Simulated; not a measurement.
# Sn: debugging inputs

This session on Sn sets out to alter the input in ways that users do by mistake, and trace each outcome to its cause.

Computed with an electronic-structure code (DFT PBE, scalar-relativistic, plane waves, PAW, unless a step's input says otherwise).

2 further runs of the same task are left out: 1 for a broken database entry, 1 set aside as unsound or not needed.

### 1 Starting point

Symmetry: I4/mmm, No. 139, tetragonal system. The conventional cell has a = 3.182 Å, b = 3.182 Å, c = 5.831 Å, α = 90.00°, β = 90.00°, γ = 90.00°. Sn (site symmetry 4/mmm) is surrounded by 4 Sn at 3.18 Å.

As a file:

```cif
data_structure
_symmetry_space_group_name_H-M 'P 1'
_symmetry_Int_Tables_number 1
_cell_length_a 3.6827
_cell_length_b 3.6827
_cell_length_c 3.6827
_cell_angle_alpha 128.816
_cell_angle_beta 128.816
_cell_angle_gamma 75.306
_cell_volume 29.51
loop_
_atom_site_label
_atom_site_type_symbol
_atom_site_fract_x
_atom_site_fract_y
_atom_site_fract_z
_atom_site_occupancy
Sn1 Sn 0.00000 0.00000 0.00000 1
```

The structure comes from the Crystallography Open Database; it is used as listed.

### 2 The base input

The input, input.yaml:

```yaml
crystal:
  lattice:
    - [-1.59075, 1.59075, 2.91565]
    - [1.59075, -1.59075, 2.91565]
    - [1.59075, 1.59075, -2.91565]
  atoms:
    - { symbol: Sn, position: [0.0, 0.0, 0.0] }
basis:
  ecutwfc: 420
kpoints:
  mp_grid: { grid: [18, 18, 18] }
hamiltonian:
  xc: pbe
scf:
  occupations: { method: gaussian, width: 0.1 }
output:
  forces: true
  stress: true
  eigenvalues: true
  populations: true
  write_density: true
  write_potential: true
  elf: true
  volumetric_format: npy
```

Its results, from an earlier run: -6024.1073 eV/atom at zero smearing, pressure -1.63 GPa, largest force 0.000 eV/Å, no gap on the mesh, in 6 SCF cycles and 10 s.

Besides its fault, a trial may differ from the base in small things (no populations, a cap on cycles, a coarser mesh, a wider smearing) that keep it short.

### 3 Trial 1: the input is changed

input.yaml: that of step 2 with these lines changed.

```diff
@@ -8,3 +8,3 @@
 basis:
-  ecutwfc: 420
+  ecutwfc: 130
 kpoints:
@@ -15,2 +15,3 @@
   occupations: { method: gaussian, width: 0.1 }
+  max_iter: 63
 output:
@@ -19,6 +20 @@
   eigenvalues: true
-  populations: true
-  write_density: true
-  write_potential: true
-  elf: true
-  volumetric_format: npy
```

Started as:

```bash
> dft run input.yaml --threads 1 --pin off --max-ram 2560MiB --backend cpu --events-out ev --progress --plain --runs-dir out
```

The program printed, cut to the lines that bear on the results:

```text
Warning: basis.ecutwfc = 130 eV is below the records' recommended 420 eV, and the density's cutoff is lower with it unless basis.ecutrho_ratio is high enough to keep the records' density cutoff: compare with a run at a higher cutoff
Warning: RAYON_NUM_THREADS=1 ignored (pool sized by the plan → 1); use --threads N
[...]
Pseudopotentials: kind: paw
Pseudopotential: Sn, paw, valence charge 14, recommended cutoff 420 eV (normal), Sn.paw
Functional definition: PBE
[...]
Crystal: 1 atoms, lattice volume = 29.512 Å³
Basis set: ecut = 130 eV, 97 PW (Γ), exchange–correlation on 30×30×30 points (8 copies of the dense FFT grid, shifted against one another)
Bands: 11, of which v1, the nominal top of the filled ones, is band 7 counted from 1 (6 counted from 0)
Symmetry: 16 space group operations
Space group: I4/mmm (ITA 139), of the structure as read, at distance tolerance 3.1e-5 Å
k-points: 480 of 5832
[...]
SCF iter   1: F=—  HF=-5956.762124 eV  |F-HF|=—  |Δ(HF+E_count)|=         —  Δρ=3.89e-1  dr2=2.72e1  ethr=1.77e-3  ⟨swp⟩=4.5  Hψ=26776  notcnv=0
[...]
SCF iter   7: F=-5937.282694 eV  HF=-5937.282693 eV  |F-HF|=5.25e-8  |Δ(HF+E_count)|=   2.05e-6  Δρ=1.49e-5  dr2=5.00e-8  ethr=7.14e-10  ⟨swp⟩=4.2  Hψ=25412  notcnv=0
the search or the solves at the SCF's close seem to have found levels that the self-consistency loop had missed (the run counts 1). By its estimate they hold under 1e-12 electrons; where the run keeps them, the occupations were computed again with them
[...]
SCF converged after 7 iterations
Free energy (F): -5937.282694 eV
[...]
E sigma→0 (E₀):  -5937.281342 eV
Entropy (-TS):   -0.002703 eV (-2.703 meV/atom)
Fermi energy:    9.602645 eV
[...]
--- Forces (eV/Å), atoms counted from 1 ---
  atom   1  Sn    -0.00000000    -0.00000000     0.00000000
[...]
--- Stress (GPa, compression-positive) ---
       -9.146220      -0.000000       0.000000
       -0.000000      -9.146220      -0.000000
        0.000000      -0.000000     -29.956613
  P = ⅓ Tr σ = -16.0830 GPa (-160.830 kbar)
--- Band table (eV; the first three rows and the last of 480) ---
  k-point 0: bands = ["-16.8125", "-15.8083", "-15.8083", "-15.0791", "-9.5601", "-2.0548", "14.4395", "16.2415", "16.2415", "19.9156", "21.6384"]
[...]
```

Run time: 4.9 s. Hardware: 1 thread of Intel Xeon at 2.70GHz, shared host; peak memory 0.33 GiB.

Cause: The run ends without an error, yet its numbers are not those of the crystal and state that were meant. The fault is a cutoff far under the potentials' need. The plane waves can't represent the pseudo-wavefunctions. It gives an energy at zero smearing 86.83 eV per atom above the sound run's and a pressure of -16.1 GPa against -1.6. The cure is the recommended cutoff.

### 4 Trial 2: an altered input

The input, input.yaml:

```yaml
crystal:
  lattice:
    - [-3.0060830308, 3.0060830308, 5.5097821712]
    - [3.0060830308, -3.0060830308, 5.5097821712]
    - [3.0060830308, 3.0060830308, -5.5097821712]
  atoms:
    - { symbol: Sn, position: [0.0, 0.0, 0.0] }
basis:
  ecutwfc: 420
kpoints:
  mp_grid: { grid: [6, 6, 6] }
hamiltonian:
  xc: pbe
scf:
  occupations: { method: gaussian, width: 0.1 }
  max_iter: 71
output:
  forces: true
  stress: true
  eigenvalues: true
```

Started as:

```bash
> dft run input.yaml --threads 1 --pin off --max-ram 2560MiB --backend cpu --events-out ev --progress --plain --runs-dir out
```

The program printed, cut to the lines that bear on the results:

```text
Warning: RAYON_NUM_THREADS=1 ignored (pool sized by the plan → 1); use --threads N
[...]
Pseudopotentials: kind: paw
Pseudopotential: Sn, paw, valence charge 14, recommended cutoff 420 eV (normal), Sn.paw
Functional definition: PBE
[...]
Crystal: 1 atoms, lattice volume = 199.157 Å³
Basis set: ecut = 420 eV, 3883 PW (Γ), exchange–correlation on 96×96×96 points (8 copies of the dense FFT grid, shifted against one another)
Bands: 11, of which v1, the nominal top of the filled ones, is band 7 counted from 1 (6 counted from 0)
Symmetry: 16 space group operations
Space group: I4/mmm (ITA 139), of the structure as read, at distance tolerance 5.8e-5 Å
k-points: 30 of 216
[...]
SCF iter   1: F=—  HF=-6020.863835 eV  |F-HF|=—  |Δ(HF+E_count)|=         —  Δρ=3.03e-3  dr2=5.76e-2  ethr=1.77e-3  ⟨swp⟩=6.1  Hψ=2240  notcnv=0
[...]
SCF iter   8: F=-6020.853870 eV  HF=-6020.853870 eV  |F-HF|=5.07e-9  |Δ(HF+E_count)|=   5.34e-7  Δρ=3.04e-6  dr2=2.30e-8  ethr=7.14e-10  ⟨swp⟩=8.0  Hψ=1609  notcnv=0
[...]
SCF converged after 8 iterations
Free energy (F): -6020.853870 eV
[...]
E sigma→0 (E₀):  -6020.833556 eV
Entropy (-TS):   -0.040628 eV (-40.628 meV/atom)
Fermi energy:    -1.780224 eV
[...]
--- Forces (eV/Å), atoms counted from 1 ---
  atom   1  Sn     0.00000000     0.00000000     0.00000000
[...]
--- Stress (GPa, compression-positive) ---
       -0.786122      -0.000000      -0.000000
       -0.000000      -0.786122      -0.000000
        0.000000       0.000000      -0.444238
  P = ⅓ Tr σ = -0.6722 GPa (-6.722 kbar)
--- Band table (eV; the first three rows and the last of 30) ---
  k-point 0: bands = ["-24.0479", "-24.0336", "-24.0336", "-23.9907", "-23.9901", "-8.6470", "-1.5509", "-1.3668", "-1.3668", "0.7614", "3.4960"]
[...]
```

It took 4.6 s on 1 thread of Intel Xeon at 2.70GHz, shared host; peak memory 0.45 GiB.

What went wrong: The run finishes without an error. The fault is lattice vectors in bohr read as angstrom. Every length is 1.89 times too long, so the atoms are nearly free. It gives an energy at zero smearing 3.27 eV per atom above the sound run's and a pressure of -0.7 GPa against -1.6. The cure is the vectors in angstrom.

### 5 Trial 3

input.yaml: that of step 2 with these lines changed.

```diff
@@ -6,3 +6,3 @@
   atoms:
-    - { symbol: Sn, position: [0.0, 0.0, 0.0] }
+    - { symbol: Sn, position: [0.0, 0.0, 0.0], spin: 2.0 }
 basis:
@@ -20,5 +20,3 @@
   populations: true
-  write_density: true
-  write_potential: true
-  elf: true
-  volumetric_format: npy
+magnetization:
+  spin_polarized: false
```

Started as:

```bash
> dft run input.yaml --threads 1 --pin off --max-ram 2560MiB --backend cpu --events-out ev --progress --plain --runs-dir out
```

The program printed:

```text
Error: inconsistent input (magnetization.spin_polarized): false but per-atom `spin:`, `per_species`, `initial_magnetization`, `magnetic_field`, or `spin_locking` is set
```

It took 0.04 s on 1 thread of Intel Xeon at 2.70GHz, shared host; peak memory 0.038 GiB.

What went wrong: The program refused the input before any cycle. The fault is starting moments without spin polarisation. Moments need two spin channels. The cure is the moments removed, as the crystal is non-magnetic.

### 6 Trial 4: the input is changed

input.yaml: that of step 2 with these lines changed.

```diff
@@ -8,3 +8,3 @@
 basis:
-  ecutwfc: 420
+  ecutwfc: 60
 kpoints:
@@ -15,2 +15,3 @@
   occupations: { method: gaussian, width: 0.1 }
+  max_iter: 74
 output:
@@ -19,6 +20 @@
   eigenvalues: true
-  populations: true
-  write_density: true
-  write_potential: true
-  elf: true
-  volumetric_format: npy
```

Started as:

```bash
> dft run input.yaml --threads 1 --pin off --max-ram 2560MiB --backend cpu --events-out ev --progress --plain --runs-dir out
```

The program printed:

```text
Warning: basis.ecutwfc = 60 eV is below the records' recommended 420 eV, and the density's cutoff is lower with it unless basis.ecutrho_ratio is high enough to keep the records' density cutoff: compare with a run at a higher cutoff
Warning: RAYON_NUM_THREADS=1 ignored (pool sized by the plan → 1); use --threads N
Engine: dft, x86_64-unknown-linux-gnu
Pseudopotentials: kind: paw
Pseudopotential: Sn, paw, valence charge 14, recommended cutoff 420 eV (normal), Sn.paw
Functional definition: PBE
  parameter kappa = 0.804
  parameter beta = 0.06672455060314922
  exchange = pbe_x(kappa = kappa, mu = beta*pi^2/3)
  correlation = pbe_c(beta = beta)
Crystal: 1 atoms, lattice volume = 29.512 Å³
Basis set: ecut = 60 eV, 35 PW (Γ), exchange–correlation on 20×20×20 points (8 copies of the dense FFT grid, shifted against one another)
Bands: 11, of which v1, the nominal top of the filled ones, is band 7 counted from 1 (6 counted from 0)
Symmetry: 16 space group operations
Space group: I4/mmm (ITA 139), of the structure as read, at distance tolerance 3.1e-5 Å
k-points: 480 of 5832
Non-local potential: Sn, projectors of the file, l = 0: 2, l = 1: 2, l = 2: 2, l = 3: 2
PAW form: soft (Blöchl's): semilocal exchange-correlation on the pseudo side does not see the compensation charge
PAW one-centre angular grid: Sn, 590 points (default); XC on 64 Gauss nodes
Initial density: superposition of atomic densities (neutral atoms: chi_scale 0, normalization atom), corrected by the library's trained network
Initial wavefunctions: pseudopotential atomic-orbital guess
Functional: x = pbe(κ = 0.804, μ = 0.2195149727645171), c = pbe(β = 0.06672455060314922)
SCF iter   1: F=—  HF=-5751.614106 eV  |F-HF|=—  |Δ(HF+E_count)|=         —  Δρ=1.27e0  dr2=4.78e2  ethr=1.77e-3  ⟨swp⟩=1.0  Hψ=14851  notcnv=0
preconditioner: auto → LDOS  [metal: Δε(μ)=0.016 eV  Ē_g=10.877 eV  σ=0.100 eV  W_gap=0.09  n_scr=10 (ndim 8)  ℏωp=25.6 eV  f_vac=0.046  D(μ)=1.39/eV (n_scr^D=14)  β→1.0]
SCF iter   2: F=—  HF=-5599.984816 eV  |F-HF|=—  |Δ(HF+E_count)|=    1.52e2  Δρ=4.01e-1  dr2=4.53e1  ethr=1.77e-3  ⟨swp⟩=7.7  Hψ=38815  notcnv=0  defer=119
preconditioner: auto → none  [metal: Δε(μ)=0.010 eV  Ē_g=13.334 eV  σ=0.100 eV  W_gap=0.06  n_scr=10 (ndim 8)  ℏωp=16.7 eV  f_vac=0.167  D(μ)=0.72/eV (n_scr^D=0)  β→0.5]
SCF iter   3: F=—  HF=-5546.297638 eV  |F-HF|=—  |Δ(HF+E_count)|=    5.37e1  Δρ=5.42e-2  dr2=9.92e-1  ethr=1.77e-3  ⟨swp⟩=5.6  Hψ=20215  notcnv=0  defer=109
SCF iter   4: F=—  HF=-5545.135641 eV  |F-HF|=—  |Δ(HF+E_count)|=    1.16e0  Δρ=5.36e-2  dr2=1.19e0  ethr=1.77e-3  ⟨swp⟩=4.4  Hψ=18636  notcnv=0  defer=109
SCF iter   5: F=—  HF=-5544.423047 eV  |F-HF|=—  |Δ(HF+E_count)|=   7.13e-1  Δρ=1.28e-2  dr2=7.64e-2  ethr=1.77e-3  ⟨swp⟩=2.8  Hψ=12568  notcnv=0  defer=103
SCF iter   6: F=—  HF=-5544.376245 eV  |F-HF|=—  |Δ(HF+E_count)|=   4.68e-2  Δρ=2.81e-3  dr2=3.67e-3  ethr=5.45e-4  ⟨swp⟩=2.2  Hψ=13004  notcnv=0  defer=103
SCF iter   7: F=—  HF=-5544.373978 eV  |F-HF|=—  |Δ(HF+E_count)|=   2.27e-3  Δρ=4.54e-4  dr2=1.02e-4  ethr=2.62e-5  ⟨swp⟩=2.0  Hψ=7225  notcnv=0  defer=99
SCF iter   8: F=—  HF=-5544.373916 eV  |F-HF|=—  |Δ(HF+E_count)|=   6.19e-5  Δρ=3.37e-5  dr2=4.89e-7  ethr=7.27e-7  ⟨swp⟩=2.1  Hψ=7310  notcnv=0  defer=99
SCF iter   9: F=—  HF=-5544.356369 eV  |F-HF|=—  |Δ(HF+E_count)|=   1.75e-2  Δρ=9.11e-5  dr2=2.32e-6  ethr=7.14e-10  ⟨swp⟩=7.4  Hψ=34476  notcnv=0
SCF iter  10: F=—  HF=-5544.356370 eV  |F-HF|=—  |Δ(HF+E_count)|=   8.67e-8  Δρ=9.09e-5  dr2=2.43e-6  ethr=3.49e-9  ⟨swp⟩=1.0  Hψ=5178  notcnv=0
SCF iter  11: F=—  HF=-5544.356369 eV  |F-HF|=—  |Δ(HF+E_count)|=   1.16e-7  Δρ=8.46e-5  dr2=2.12e-6  ethr=3.49e-9  ⟨swp⟩=1.0  Hψ=5178  notcnv=0
SCF iter  12: F=—  HF=-5544.356369 eV  |F-HF|=—  |Δ(HF+E_count)|=   5.21e-7  Δρ=5.32e-5  dr2=8.33e-7  ethr=3.49e-9  ⟨swp⟩=2.3  Hψ=7163  notcnv=0
SCF iter  13: F=—  HF=-5544.356369 eV  |F-HF|=—  |Δ(HF+E_count)|=   5.25e-8  Δρ=5.66e-5  dr2=9.44e-7  ethr=3.49e-9  ⟨swp⟩=1.0  Hψ=5178  notcnv=0
SCF iter  14: F=-5544.356369 eV  HF=-5544.356369 eV  |F-HF|=6.66e-9  |Δ(HF+E_count)|=   3.75e-7  Δρ=5.56e-6  dr2=9.02e-9  ethr=7.14e-10  ⟨swp⟩=2.1  Hψ=18070  notcnv=0
Error: refused after 14 iterations: one_centre_occupation = 2.29e0 (threshold 2.00e0); read on the Sn atom at site 0 (counted from 0), in its partial waves of l = 1. The loop had accepted its state. The figure is how many electrons the atom's PAW partial-wave expansion lays in one spin orbital inside its sphere. Of a state that the partial waves describe, at an atom whose sphere does not reach far into another's, it is at most what a level can hold: about one, and more with the corrected tetrahedra; the threshold leaves room over one. Most likely the run has filled a ghost state, a level that the dataset's projectors bind and the atom lacks (a dataset that is sound under one functional can have one under another), or spheres, of atoms or of an atom and its images, overlap so deeply that the expansion counts electrons twice. The SCF's residuals do not see that, and the energy, the forces and the levels can be wrong by many eV: no result is given. To try: another dataset for the element (`hamiltonian.pseudopotentials`: `source: dft` if the run read another table, another `kind`, or another file under `paw`); where atoms stand so close that spheres overlap deeply, one of a smaller sphere or a norm-conserving one, and a check of the cell and the positions; where they do not, in a run that starts from atoms and not from what this one saved, a damped mixing, which may end on a state that leaves the ghost empty: `scf.mixing.preconditioner: none` with `scf.mixing.beta` at its default or smaller; at another step of the mixing, smaller or larger, or under a restart policy an SCF can converge to a state of higher free energy: the input reference at `scf.mixing.restart` says how to compare two converged runs, both of this deck on this dataset (the refused run is not one); this check reads filled levels alone, so hold a damped run's empty levels and gap against another dataset's. If no spheres overlap deeply and the dataset is of this program's library, report it, with the deck
```

Run time: 3.9 s. Hardware: 1 thread of Intel Xeon at 2.70GHz, shared host; peak memory 0.27 GiB.

**Diagnosis.** The fault is a cutoff meant in rydberg typed as eV. A bare number is read in eV; 1 Ry is 13.606 eV. Remedy: a cutoff in eV, here the recommended one.

### 7 Trial 5

input.yaml: that of step 2 with these lines changed.

```diff
@@ -14,3 +14,3 @@
 scf:
-  occupations: { method: gaussian, width: 0.1 }
+  occupations: { method: fixed }
 output:
@@ -19,6 +19 @@
   eigenvalues: true
-  populations: true
-  write_density: true
-  write_potential: true
-  elf: true
-  volumetric_format: npy
```

Started as:

```bash
> dft run input.yaml --threads 1 --pin off --max-ram 2560MiB --backend cpu --events-out ev --progress --plain --runs-dir out
```

The program printed, cut to the lines that bear on the results:

```text
Warning: RAYON_NUM_THREADS=1 ignored (pool sized by the plan → 1); use --threads N
[...]
Pseudopotentials: kind: paw
Pseudopotential: Sn, paw, valence charge 14, recommended cutoff 420 eV (normal), Sn.paw
Functional definition: PBE
[...]
Crystal: 1 atoms, lattice volume = 29.512 Å³
Basis set: ecut = 420 eV, 581 PW (Γ), exchange–correlation on 50×50×50 points (8 copies of the dense FFT grid, shifted against one another)
Bands: 11, of which v1, the nominal top of the filled ones, is band 7 counted from 1 (6 counted from 0)
Symmetry: 16 space group operations
Space group: I4/mmm (ITA 139), of the structure as read, at distance tolerance 3.1e-5 Å
k-points: 480 of 5832
[...]
SCF iter   1: F=—  HF=-6023.035347 eV  |F-HF|=—  |Δ(HF+E_count)|=         —  Δρ=5.22e-3  dr2=1.10e-2  ethr=1.77e-3  ⟨swp⟩=4.6  Hψ=28364  notcnv=0  defer=947
[...]
SCF iter   6: F=-6023.032834 eV  HF=-6023.032834 eV  |F-HF|=3.82e-10  |Δ(HF+E_count)|=   2.35e-8  Δρ=1.09e-6  dr2=5.35e-10  ethr=1.60e-10  ⟨swp⟩=5.2  Hψ=25196  notcnv=0
[...]
SCF converged after 6 iterations
Free energy (F): -6023.032834 eV
[...]
E sigma→0 (E₀):  -6023.032834 eV
Fermi energy:    15.496706 eV
[...]
--- Forces (eV/Å), atoms counted from 1 ---
  atom   1  Sn     0.00000000     0.00000000     0.00000000
[...]
--- Stress (GPa, compression-positive) ---
        5.326192       0.000000       0.000000
        0.000000       5.326192       0.000000
       -0.000000      -0.000000      11.610019
  P = ⅓ Tr σ = 7.4208 GPa (74.208 kbar)
--- Band table (eV; the first three rows and the last of 480) ---
  k-point 0: bands = ["-11.7431", "-11.6769", "-11.5884", "-11.5884", "-11.4873", "-0.8269", "15.4967", "17.0446", "17.0446", "20.3098", "20.7925"]
[...]
```

Wall time 10 s (1 thread of Intel Xeon at 2.70GHz, shared host); peak memory 0.44 GiB.

**Diagnosis.** The run finishes without an error. The fault is fixed occupations on a metal. Bands cross the Fermi level, so no fixed count of filled bands holds at every k-point. It gives an energy at zero smearing 1.07 eV per atom above the sound run's and a pressure of 7.4 GPa against -1.6. Remedy: a smearing.

(Part 1 of 2 ends here.)
